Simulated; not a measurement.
# RuPt3: a trial structure relaxed

Aim: relax a trial structure of RuPt3 and see where it ends.

Method: DFT PBE, scalar-relativistic, plane waves, PAW.

### 1 The structure to begin with

It takes space group P6_3/mcm (No. 193, hexagonal). Conventional cell: a = 6.104 Å, b = 6.104 Å, c = 5.097 Å, α = 90.00°, β = 90.00°, γ = 120.00°. Around Ru (site symmetry -3m) lie 6 Pt at 1.97 Å. Pt (site symmetry m2m) is surrounded by 2 Ru at 1.97 Å.

Coordinates:

```cif
data_structure
_symmetry_space_group_name_H-M 'P6_3/mcm'
_symmetry_Int_Tables_number 193
_cell_length_a 6.1038
_cell_length_b 6.1038
_cell_length_c 5.0974
_cell_angle_alpha 90.000
_cell_angle_beta 90.000
_cell_angle_gamma 120.000
_cell_volume 164.47
loop_
_atom_site_label
_atom_site_type_symbol
_atom_site_symmetry_multiplicity
_atom_site_Wyckoff_symbol
_atom_site_fract_x
_atom_site_fract_y
_atom_site_fract_z
_atom_site_occupancy
Ru1 Ru 2 b 0.00000 0.00000 0.50000 1
Pt1 Pt 6 g 0.00000 0.24515 0.25000 1
```

The cell is invented: species swapped into a database cell of Cs3O (P6_3/mcm, No. 193), with Pt on the Cs sites and Ru on the O sites. The dimensions are guesses.

### 2 Probe: one point on a coarse mesh

Contents of input.yaml:

```yaml
crystal:
  lattice:
    - [6.10376551, 0.0, 0.0]
    - [-3.05188276, 5.28601599, 0.0]
    - [0.0, 0.0, 5.09739135]
  atoms:
    - { symbol: Ru, position: [0.0, 0.0, 0.5] }
    - { symbol: Ru, position: [0.0, 0.0, 0.0] }
    - { symbol: Pt, position: [0.0, 0.24514535, 0.25] }
    - { symbol: Pt, position: [0.75485465, 0.0, 0.75] }
    - { symbol: Pt, position: [0.24514535, 0.24514535, 0.75] }
    - { symbol: Pt, position: [0.75485465, 0.75485465, 0.25] }
    - { symbol: Pt, position: [0.0, 0.75485465, 0.75] }
    - { symbol: Pt, position: [0.24514535, 0.0, 0.25] }
basis:
  ecutwfc: 420
kpoints:
  mp_grid: { grid: [3, 3, 4] }
hamiltonian:
  xc: pbe
scf:
  occupations: { method: gaussian, width: 0.1 }
  lower_state_search: "off"
output:
  forces: true
  stress: true
  eigenvalues: true
```

Run with:

```
dft run input.yaml --threads 1 --pin off --max-ram 2560MiB --backend cpu --events-out ev --progress --plain --runs-dir out
```

The log of the run (excerpt; [...] marks lines left out):

```text
[...]
SCF converged after 10 iterations
Free energy (F): -86835.697439 eV
[...]
E sigma→0 (E₀):  -86835.665464 eV
Entropy (-TS):   -0.063949 eV (-7.994 meV/atom)
Fermi energy:    16.097548 eV
[...]
--- Forces (eV/Å), atoms counted from 1 ---
  atom   1  Ru     0.00000000     0.00000000     0.00000000
  atom   2  Ru    -0.00000000     0.00000000    -0.00000000
  atom   3  Pt   -17.68090359    30.62422332     0.00000000
  atom   4  Pt   -35.36180716    -0.00000002     0.00000000
  atom   5  Pt    17.68090357    30.62422333     0.00000000
  atom   6  Pt   -17.68090357   -30.62422333     0.00000000
  atom   7  Pt    17.68090359   -30.62422332     0.00000000
  atom   8  Pt    35.36180716     0.00000002     0.00000000
[...]
--- Stress (GPa, compression-positive) ---
      150.513883      -0.000000      -0.000000
       -0.000000     150.513883       0.000000
       -0.000000       0.000000     213.448266
  P = ⅓ Tr σ = 171.4920 GPa (1714.920 kbar)
--- Band table (eV; the first three rows and the last of 9) ---
[...]
```

It took 4.4 s on 1 thread of Intel Xeon 6975P-C (Granite Rapids), shared host; peak memory 0.52 GiB.

The probe gives pressure 171.5 GPa, largest force 35.36 eV/Å, gap on this mesh none (metal). A cheap, loose relaxation comes first.

### 3 Rough relaxation on the coarse mesh

Edit input.yaml of step 2 so:

```diff
@@ -27 +27,6 @@
   eigenvalues: true
+relax:
+  adjacent_minimum: "off"
+  f_tol: 0.04
+  max_steps: 70
+  cell: { stress_tol: 0.4 }
```

Run with:

```
dft run input.yaml --threads 1 --pin off --max-ram 2560MiB --backend cpu --events-out ev --progress --plain --runs-dir out
```

The log of the run:

```text
Warning: RAYON_NUM_THREADS=1 ignored (pool sized by the plan → 1); use --threads N
Engine: dft, x86_64-unknown-linux-gnu
Pseudopotentials: kind: paw
Pseudopotential: Ru, paw, valence charge 16, recommended cutoff 420 eV (normal), Ru.paw
Pseudopotential: Pt, paw, valence charge 18, recommended cutoff 420 eV (normal), Pt.paw
Functional definition: PBE
  parameter kappa = 0.804
  parameter beta = 0.06672455060314922
  exchange = pbe_x(kappa = kappa, mu = beta*pi^2/3)
  correlation = pbe_c(beta = beta)
Crystal: 8 atoms, lattice volume = 164.465 Å³
Basis set: ecut = 420 eV, 3239 PW (Γ), exchange–correlation on 90×90×72 points (8 copies of the dense FFT grid, shifted against one another)
Bands: 84, of which v1, the nominal top of the filled ones, is band 70 counted from 1 (69 counted from 0)
Symmetry: 24 space group operations
Space group: P63/mcm (ITA 193), of the structure as read, at distance tolerance 5.5e-5 Å
k-points: 9 of 36
Non-local potential: Ru, projectors of the file, l = 0: 3, l = 1: 2, l = 2: 2, l = 3: 1
Non-local potential: Pt, projectors of the file, l = 0: 3, l = 1: 2, l = 2: 2, l = 3: 1
PAW form: soft (Blöchl's): semilocal exchange-correlation on the pseudo side does not see the compensation charge
PAW one-centre angular grid: Ru, 590 points (default); XC on 64 Gauss nodes
PAW one-centre angular grid: Pt, 590 points (default); XC on 64 Gauss nodes
Initial density: superposition of atomic densities (neutral atoms: chi_scale 0, normalization atom), corrected by the library's trained network
Initial wavefunctions: pseudopotential atomic-orbital guess
Functional: x = pbe(κ = 0.804, μ = 0.2195149727645171), c = pbe(β = 0.06672455060314922)
SCF iter   1: F=—  HF=-86835.766180 eV  |F-HF|=—  |Δ(HF+E_count)|=         —  Δρ=2.65e-2  dr2=4.05e-1  ethr=1.77e-3  ⟨swp⟩=7.7  Hψ=3242  notcnv=0  defer=3
preconditioner: auto → LDOS  [metal: Δε(μ)=0.045 eV  Ē_g=8.337 eV  σ=0.100 eV  W_gap=0.25  n_scr=46 (ndim 8)  ℏωp=25.2 eV  f_vac=0.123  D(μ)=13.10/eV (n_scr^D=150)  β→1.0]
SCF iter   2: F=—  HF=-86835.778658 eV  |F-HF|=—  |Δ(HF+E_count)|=   1.25e-2  Δρ=1.31e-2  dr2=2.42e-1  ethr=2.90e-4  ⟨swp⟩=2.1  Hψ=1530  notcnv=0  defer=46
SCF iter   3: F=—  HF=-86835.704884 eV  |F-HF|=—  |Δ(HF+E_count)|=   7.38e-2  Δρ=3.31e-3  dr2=4.46e-2  ethr=1.73e-4  ⟨swp⟩=2.2  Hψ=1316  notcnv=0  defer=46
SCF iter   4: F=—  HF=-86835.697942 eV  |F-HF|=—  |Δ(HF+E_count)|=   6.94e-3  Δρ=1.61e-3  dr2=7.64e-3  ethr=3.19e-5  ⟨swp⟩=2.0  Hψ=1097  notcnv=0  defer=46
SCF iter   5: F=—  HF=-86835.697535 eV  |F-HF|=—  |Δ(HF+E_count)|=   4.07e-4  Δρ=1.12e-3  dr2=3.89e-3  ethr=5.46e-6  ⟨swp⟩=1.1  Hψ=711  notcnv=0  defer=46
SCF iter   6: F=—  HF=-86835.697133 eV  |F-HF|=—  |Δ(HF+E_count)|=   4.02e-4  Δρ=4.59e-4  dr2=4.82e-4  ethr=2.78e-6  ⟨swp⟩=1.4  Hψ=747  notcnv=0  defer=46
SCF iter   7: F=—  HF=-86835.697055 eV  |F-HF|=—  |Δ(HF+E_count)|=   7.79e-5  Δρ=1.28e-4  dr2=2.72e-5  ethr=3.44e-7  ⟨swp⟩=2.0  Hψ=1037  notcnv=0  defer=46
SCF iter   8: F=—  HF=-86835.697439 eV  |F-HF|=—  |Δ(HF+E_count)|=   3.84e-4  Δρ=2.68e-5  dr2=1.46e-6  ethr=1.94e-8  ⟨swp⟩=2.0  Hψ=1189  notcnv=0  defer=46
SCF iter   9: F=-86835.697439 eV  HF=-86835.697439 eV  |F-HF|=5.92e-8  |Δ(HF+E_count)|=   1.46e-8  Δρ=8.13e-6  dr2=9.77e-8  ethr=7.14e-11  ⟨swp⟩=10.3  Hψ=4069  notcnv=0
SCF 1 converged in 9 iterations: F = -86835.697439 eV  dr2 = 9.77e-8
relax step   1: F+E_penalty+E_count = -86835.69743886 eV  Δ(F+E_penalty+E_count) = +0.000e0 eV  max|allowed force component| = 3.536e1 eV/Å  Δτ_max = 0.0000 Å  P = +171.493 GPa  Ω = 164.465 Å³  (9 SCF iters, dr2 threshold 1.00e-7 eV, accepted)
[... from here on, the SCF cycles and remarks between the steps are left out ...]
relax step   2: F+E_penalty+E_count = -86872.65056198 eV  Δ(F+E_penalty+E_count) = -3.695e1 eV  max|allowed force component| = 1.158e1 eV/Å  Δτ_max = 0.1950 Å  P = +50.842 GPa  Ω = 181.446 Å³  energy of the carried Pulay correction = -1.299e-2 eV  (9 SCF iters, dr2 threshold 8.00e-7 eV, accepted)
relax step   3: F+E_penalty+E_count = -86880.64548488 eV  Δ(F+E_penalty+E_count) = -7.995e0 eV  max|allowed force component| = 5.588e0 eV/Å  Δτ_max = 0.1590 Å  P = +20.182 GPa  Ω = 180.509 Å³  energy of the carried Pulay correction = -1.231e-2 eV  (8 SCF iters, dr2 threshold 8.00e-7 eV, accepted)
relax step   4: F+E_penalty+E_count = -86884.34697763 eV  Δ(F+E_penalty+E_count) = -3.701e0 eV  max|allowed force component| = 3.089e0 eV/Å  Δτ_max = 0.1812 Å  P = +4.562 GPa  Ω = 168.894 Å³  energy of the carried Pulay correction = -3.516e-3 eV  (9 SCF iters, dr2 threshold 8.00e-7 eV, accepted)
relax step   5: F+E_penalty+E_count = -86887.71917484 eV  Δ(F+E_penalty+E_count) = -3.372e0 eV  max|allowed force component| = 2.618e0 eV/Å  Δτ_max = 0.1947 Å  P = -0.408 GPa  Ω = 150.866 Å³  energy of the carried Pulay correction = +1.141e-2 eV  (7 SCF iters, dr2 threshold 8.00e-7 eV, accepted)
relax step   6: F+E_penalty+E_count = -86889.69805973 eV  Δ(F+E_penalty+E_count) = -1.979e0 eV  max|allowed force component| = 7.465e-1 eV/Å  Δτ_max = 0.1948 Å  P = +7.014 GPa  Ω = 135.904 Å³  energy of the carried Pulay correction = +2.517e-2 eV  (7 SCF iters, dr2 threshold 8.00e-7 eV, accepted)
relax step   7: F+E_penalty+E_count = -86890.61667310 eV  Δ(F+E_penalty+E_count) = -9.186e-1 eV  max|allowed force component| = 6.186e-1 eV/Å  Δτ_max = 0.0649 Å  P = +7.337 GPa  Ω = 131.978 Å³  energy of the carried Pulay correction = +2.901e-2 eV  (6 SCF iters, dr2 threshold 8.00e-7 eV, accepted)
relax step   8: F+E_penalty+E_count = -86891.82511972 eV  Δ(F+E_penalty+E_count) = -1.208e0 eV  max|allowed force component| = 9.561e-1 eV/Å  Δτ_max = 0.0521 Å  P = +1.550 GPa  Ω = 131.118 Å³  energy of the carried Pulay correction = +2.986e-2 eV  (6 SCF iters, dr2 threshold 8.00e-7 eV, accepted)
relax step   9: F+E_penalty+E_count = -86893.33433999 eV  Δ(F+E_penalty+E_count) = -1.509e0 eV  max|allowed force component| = 7.565e-1 eV/Å  Δτ_max = 0.1214 Å  P = +5.508 GPa  Ω = 124.786 Å³  energy of the carried Pulay correction = +3.632e-2 eV  (6 SCF iters, dr2 threshold 8.00e-7 eV, accepted)
relax step  10: F+E_penalty+E_count = -86893.74137065 eV  Δ(F+E_penalty+E_count) = -4.070e-1 eV  max|allowed force component| = 6.678e-2 eV/Å  Δτ_max = 0.1530 Å  P = +0.200 GPa  Ω = 126.450 Å³  energy of the carried Pulay correction = +3.459e-2 eV  (7 SCF iters, dr2 threshold 8.00e-7 eV, accepted)
relax step  11: F+E_penalty+E_count = -86893.75557681 eV  Δ(F+E_penalty+E_count) = -1.421e-2 eV  max|allowed force component| = 1.826e-1 eV/Å  Δτ_max = 0.0167 Å  P = +0.130 GPa  Ω = 126.481 Å³  energy of the carried Pulay correction = +3.456e-2 eV  (6 SCF iters, dr2 threshold 8.00e-7 eV, accepted)
relax step  12: F+E_penalty+E_count = -86893.78424683 eV  Δ(F+E_penalty+E_count) = -2.867e-2 eV  max|allowed force component| = 2.197e-1 eV/Å  Δτ_max = 0.0246 Å  P = +0.453 GPa  Ω = 126.327 Å³  energy of the carried Pulay correction = +3.472e-2 eV  (6 SCF iters, dr2 threshold 8.00e-7 eV, accepted)
relax step  13: F+E_penalty+E_count = -86893.79946847 eV  Δ(F+E_penalty+E_count) = -1.522e-2 eV  max|allowed force component| = 2.730e-2 eV/Å  Δτ_max = 0.0267 Å  P = +1.556 GPa  Ω = 125.851 Å³  energy of the carried Pulay correction = +3.521e-2 eV  (6 SCF iters, dr2 threshold 8.00e-7 eV, accepted)
relax step  14: F+E_penalty+E_count = -86893.80458060 eV  Δ(F+E_penalty+E_count) = -5.112e-3 eV  max|allowed force component| = 8.797e-4 eV/Å  Δτ_max = 0.0046 Å  P = +0.093 GPa  Ω = 126.649 Å³  energy of the carried Pulay correction = +3.439e-2 eV  (6 SCF iters, dr2 threshold 8.00e-7 eV, accepted)
relax step  15: F+E_penalty+E_count = -86893.79309449 eV  Δ(F+E_penalty+E_count) = +1.149e-2 eV  max|allowed force component| = 7.826e-4 eV/Å  Δτ_max = 0.0000 Å  P = -0.012 GPa  Ω = 126.649 Å³  stress off target by 2.05e-1 GPa  SCF on the basis re-selected at this cell (its energy is not comparable with the rows above)  (6 SCF iters)
basis re-selected at this cell: Δ(F+E_penalty+E_count) = +1.149e-2 eV, ΔP = -0.105 GPa vs the last step (what re-selecting the basis moved, of the pressure what is left beyond the Pulay correction that the steps carried, after the strain that the cell walked since its last selection, with what the two solves' SCF thresholds leave and, on support functions, any second-order correction that the steps lacked; it is no measure of the basis error at this ecutwfc). The dense FFT grid was sized anew with the basis: this SCF ran on 36×36×36 points, the steps before it on 45×45×36, so part of this shift can come from that change (see relax.cell in the input reference). This SCF's stress stands 2.05e-1 GPa from its target on what of the cell is left free (relax.cell.stress_tol is 4.00e-1 GPa) and its largest allowed force component is 7.83e-4 eV/Å (relax.f_tol is 4.00e-2 eV/Å): within both
SCF converged after 6 iterations
Free energy (F): -86893.793094 eV
Harris-Foulkes:  -86893.793094 eV  (|F-HF|=2.91e-11)
Internal energy: -86893.730250 eV  (E = F + TS)
E sigma→0 (E₀):  -86893.761672 eV
Entropy (-TS):   -0.062844 eV (-7.856 meV/atom)
Fermi energy:    21.373539 eV
--- Per-component energies (eV) ---
  E_band       = -1146.611315
  E_kinetic    = 4850.091885
  E_local      = -12220.255636  (includes V_loc(G=0)·N_el)
  E_nonlocal   = 1885.552405
  E_hartree    = 4403.972288
  E_xc         = -1949.669805
  E_vxc        = -2292.491028  (∫ρ·V_xc dr)
  E_paw        = -63646.495202  (= ΣΔE_a)
  E_vpaw       = -2177.454248  (= ΣTr[D̂ρ^β])
  E_aug_tail   = 0.000740  (compensation charges beyond the density's cutoff)
  E_ewald      = -20216.926925
  E_smearing   = -0.062844  (= −TS)
  E_closure    = -0.000000  (closes the sum)
  Σ components = -86893.793094   (vs F -86893.793094, Δ=0.00e0)
--- Forces (eV/Å), atoms counted from 1 ---
  atom   1  Ru     0.00000000     0.00000000    -0.00000000
  atom   2  Ru     0.00000000    -0.00000000    -0.00000000
  atom   3  Pt     0.00039132    -0.00067779     0.00000000
  atom   4  Pt     0.00078264     0.00000000     0.00000000
  atom   5  Pt    -0.00039132    -0.00067779     0.00000000
  atom   6  Pt     0.00039132     0.00067779     0.00000000
  atom   7  Pt    -0.00039132     0.00067779     0.00000000
  atom   8  Pt    -0.00078264    -0.00000000     0.00000000
  max |Σ_I F_I| component: 6.46e-17 eV/Å
--- Stress (GPa, compression-positive) ---
       -0.121178       0.000000       0.000000
       -0.000000      -0.121178       0.000000
        0.000000       0.000000       0.205380
  P = ⅓ Tr σ = -0.0123 GPa (-0.123 kbar)
--- Band table (eV; the first three rows and the last of 9) ---
  k-point 0: bands = ["-77.1056", "-77.0907", "-77.0751", "-77.0751", "-77.0608", "-77.0608", "-51.4829", "-51.4185", "-31.6120", "-31.5748", "-31.5257", "-31.5257", "-31.5020", "-31.5020", "-31.3629", "-31.3058", "-31.2974", "-31.2974", "-31.2925", "-31.1280", "-31.1280", "-31.1077", "-31.1077", "-31.0590", "-31.0154", "-31.0154", "-21.8666", "-21.3954", "-21.3954", "-21.3368", "-21.3368", "-21.2800", "12.1703", "14.7426", "14.9677", "15.0559", "15.0559", "15.1923", "15.5584", "16.3573", "16.3573", "16.5121", "16.5121", "16.6206", "16.7823", "16.7823", "17.2748", "17.2748", "18.2022", "18.2022", "18.4139", "18.5892", "18.7901", "19.0537", "19.0824", "19.0824", "19.1213", "19.1213", "19.3285", "19.3285", "19.6203", "19.6979", "19.6979", "20.0828", "21.0210", "21.3230", "21.3230", "21.5991", "21.5991", "21.7794", "21.7794", "22.0561", "22.0561", "22.3051", "22.3051", "22.8906", "24.0553", "24.1171", "27.1304", "27.3748", "27.3748", "28.3227", "29.0950", "29.0950"]
[... 3 lines left out ...]
--- Relaxed structure (14 steps of the walk, 14 accepted, 1 SCFs on fresh bases) ---
  F+E_penalty+E_count = -86893.79309449 eV   max|allowed force component| = 7.826e-4 eV/Å   (the final SCF, on the basis selected at the relaxed cell)
  cell:  # Å, volume = 126.6491 Å³
    - [5.23862707386715, 2.4775879097817285e-9, 2.011491364598355e-33]
    - [-2.619313539079229, 4.536784125683098, -1.570928755877196e-33]
    - [1.679841512205766e-33, -5.4501524618231525e-34, 5.328888188559059]
  atoms:
    - { symbol: Ru, position: [2.236473041452194e-18, 8.138008025801501e-19, 0.4999999999999999] }
    - { symbol: Ru, position: [2.2364730414521924e-18, 8.138008025801507e-19, 8.558165622774144e-34] }
    - { symbol: Pt, position: [-2.7755575615628914e-17, 0.4488792475179758, 0.24999999999999994] }
    - { symbol: Pt, position: [0.5511207524820243, 2.1682766541338248e-17, 0.7499999999999999] }
    - { symbol: Pt, position: [0.4488792475179758, 0.44887924751797587, 0.7499999999999999] }
    - { symbol: Pt, position: [0.5511207524820244, 0.5511207524820242, 0.24999999999999994] }
    - { symbol: Pt, position: [5.551115123125783e-17, 0.5511207524820241, 0.7499999999999999] }
    - { symbol: Pt, position: [0.448879247517976, -2.0055164867542225e-17, 0.24999999999999994] }
```

Wall time 64 s (1 thread of Intel Xeon 6975P-C (Granite Rapids), shared host); peak memory 0.56 GiB.

Step by step:

| step | E - E(step 1) (eV/cell) | largest force component (eV/Å) | pressure (GPa) | volume (Å³) |
| --- | --- | --- | --- | --- |
| 1 | 0.0000 | 35.3618 | 171.49 | 164.47 |
| 2 | -36.9531 | 11.5812 | 50.84 | 181.45 |
| 3 | -44.9480 | 5.5881 | 20.18 | 180.51 |
| 4 | -48.6495 | 3.0886 | 4.56 | 168.89 |
| 5 | -52.0217 | 2.6180 | -0.41 | 150.87 |
| 6 | -54.0006 | 0.7465 | 7.01 | 135.90 |
| 7 | -54.9192 | 0.6186 | 7.34 | 131.98 |
| 8 | -56.1277 | 0.9561 | 1.55 | 131.12 |
| 9 | -57.6369 | 0.7565 | 5.51 | 124.79 |
| 10 | -58.0439 | 0.0668 | 0.20 | 126.45 |
| 11 | -58.0581 | 0.1826 | 0.13 | 126.48 |
| 12 | -58.0868 | 0.2197 | 0.45 | 126.33 |
| 13 | -58.1020 | 0.0273 | 1.56 | 125.85 |
| 14 | -58.1071 | 0.0009 | 0.09 | 126.65 |
| 15 | -58.0957 | 0.0008 | -0.01 | 126.65 |

Step 1 is the start. Step 15 repeats the geometry before it on a plane-wave basis chosen anew for that cell, so its energy need not be comparable with the rows above.

|  | before | after | change |
| --- | --- | --- | --- |
| a (Å) | 6.104 | 5.239 | -14.2 % |
| b (Å) | 6.104 | 5.239 | -14.2 % |
| c (Å) | 5.097 | 5.329 | +4.5 % |
| volume (Å³/atom) | 20.56 | 15.83 | -23.0 % |
| shortest distance (Å) | 1.965 | 2.660 | +35.3 % |
| space group (0.01 Å) | P6_3/mcm | P6_3/mcm | same |

Forces and stress were held to the start's 24 operations: a distortion of lower symmetry was not tested.

### 4 Coarse relaxation, continued

The end of the coarse run is made exact in the group found at a tolerance of 0.06 Å and reduced to its primitive cell.

Contents of input.yaml:

```yaml
crystal:
  lattice:
    - [5.2386270739, 0.0, 0.0]
    - [-2.6193135369, 4.5367841269, 0.0]
    - [0.0, 0.0, 5.3288881886]
  atoms:
    - { symbol: Ru, position: [0.0, 0.0, 0.5] }
    - { symbol: Ru, position: [0.0, 0.0, 0.0] }
    - { symbol: Pt, position: [0.0, 0.4488792475, 0.25] }
    - { symbol: Pt, position: [0.5511207525, 0.0, 0.75] }
    - { symbol: Pt, position: [0.4488792475, 0.4488792475, 0.75] }
    - { symbol: Pt, position: [0.5511207525, 0.5511207525, 0.25] }
    - { symbol: Pt, position: [0.0, 0.5511207525, 0.75] }
    - { symbol: Pt, position: [0.4488792475, 0.0, 0.25] }
basis:
  ecutwfc: 420
kpoints:
  mp_grid: { grid: [6, 6, 4] }
hamiltonian:
  xc: pbe
scf:
  occupations: { method: gaussian, width: 0.1 }
  lower_state_search: "off"
output:
  forces: true
  stress: true
  eigenvalues: true
relax:
  adjacent_minimum: "off"
  f_tol: 0.04
  max_steps: 70
  cell: { stress_tol: 0.4 }
```

Run with:

```
dft run input.yaml --threads 1 --pin off --max-ram 2560MiB --backend cpu --events-out ev --progress --plain --runs-dir out
```

The log of the run (excerpt; [...] marks lines left out):

```text
[...]
relax step   5: F+E_penalty+E_count = -86893.83588653 eV  Δ(F+E_penalty+E_count) = +1.733e-4 eV  max|allowed force component| = 9.976e-3 eV/Å  Δτ_max = 0.0000 Å  P = +0.108 GPa  Ω = 126.366 Å³  stress off target by 1.66e-1 GPa  SCF on the basis re-selected at this cell (its energy is not [...]
SCF converged after 7 iterations
Free energy (F): -86893.835887 eV
[...]
E sigma→0 (E₀):  -86893.810367 eV
[...]
    - { symbol: Pt, position: [0.0, 0.4526471423582191, 0.25] }
    - { symbol: Pt, position: [0.547352857641781, 4.2586634390170665e-19, 0.75] }
    - { symbol: Pt, position: [0.452647142358219, 0.45264714235821907, 0.75] }
    - { symbol: Pt, position: [0.547352857641781, 0.5473528576417811, 0.25] }
    - { symbol: Pt, position: [-5.551115123125783e-17, 0.5473528576417811, 0.75] }
    - { symbol: Pt, position: [0.45264714235821907, -4.1877107254666556e-19, 0.25] }
```

Run time: 32 s. Hardware: 1 thread of Intel Xeon 6975P-C (Granite Rapids), shared host; peak memory 0.55 GiB.

### 5 Spin check on a coarse mesh

Contents of input.yaml:

```yaml
crystal:
  lattice:
    - [5.2251225915, 0.0, 0.0]
    - [-2.6125612958, 4.5250889022, 0.0]
    - [0.0, 0.0, 5.344504754]
  atoms:
    - { symbol: Ru, position: [0.0, 0.0, 0.5], spin: 1.0 }
    - { symbol: Ru, position: [0.0, 0.0, 0.0], spin: 1.0 }
    - { symbol: Pt, position: [0.0, 0.4526471424, 0.25] }
    - { symbol: Pt, position: [0.5473528576, 0.0, 0.75] }
    - { symbol: Pt, position: [0.4526471424, 0.4526471424, 0.75] }
    - { symbol: Pt, position: [0.5473528576, 0.5473528576, 0.25] }
    - { symbol: Pt, position: [0.0, 0.5473528576, 0.75] }
    - { symbol: Pt, position: [0.4526471424, 0.0, 0.25] }
basis:
  ecutwfc: 420
kpoints:
  mp_grid: { grid: [6, 6, 4] }
hamiltonian:
  xc: pbe
scf:
  occupations: { method: gaussian, width: 0.1 }
  lower_state_search: "off"
output:
  forces: true
  stress: true
  eigenvalues: true
  populations: true
magnetization:
  spin_polarized: true
```

Run with:

```
dft run input.yaml --threads 1 --pin off --max-ram 2560MiB --backend cpu --events-out ev --progress --plain --runs-dir out
```

The log of the run (excerpt; [...] marks lines left out):

```text
[...]
SCF converged after 25 iterations
Magnetization: 0.0001 μB (70.0001 up, 69.9999 down)
Absolute magnetization: 0.0001 μB (∫|ρ↑−ρ↓|, with the PAW one-centre terms)
Spin contamination: 0.0000 ħ² per cell (⟨S²⟩ above its minimum at these occupations)
[...]
Free energy (F): -86893.835887 eV
[...]
E sigma→0 (E₀):  -86893.810367 eV
Entropy (-TS):   -0.051040 eV (-6.380 meV/atom)
Fermi energy:    21.426594 eV
[...]
  P = ⅓ Tr σ = 0.1077 GPa (1.077 kbar)
--- Band table (eV; the first three rows and the last of 42) ---
[...]
--- Löwdin populations: 8 sites ---
  site symbol       q [e]    m [muB]
     0     Ru     16.0326     0.0000
     1     Ru     16.0326     0.0000
     2     Pt     17.8262     0.0000
     3     Pt     17.8262     0.0000
     4     Pt     17.8262     0.0000
     5     Pt     17.8262     0.0000
     6     Pt     17.8262     0.0000
     7     Pt     17.8262     0.0000
  spilling = 0.006985 (of n_electrons = 140.000000)
```

It took 35 s on 1 thread of Intel Xeon 6975P-C (Granite Rapids), shared host; peak memory 0.67 GiB.

Per atom:

```csv
atom,Löwdin electrons
Ru1,16.03
Ru2,16.03
Pt3,17.83
Pt4,17.83
Pt5,17.83
Pt6,17.83
Pt7,17.83
Pt8,17.83
```

The Löwdin counts miss 0.98 of the 140 electrons, which the atomic orbitals do not span, so they are no charges.

The same cell is solved with trial moments on Ru. The largest site moment that stays is 0.00 μB and the cell's total 0.00 μB. The workflow keeps spin only above 0.25 μB on a site, so the next run goes without spin.

[end of part 1 of 3]
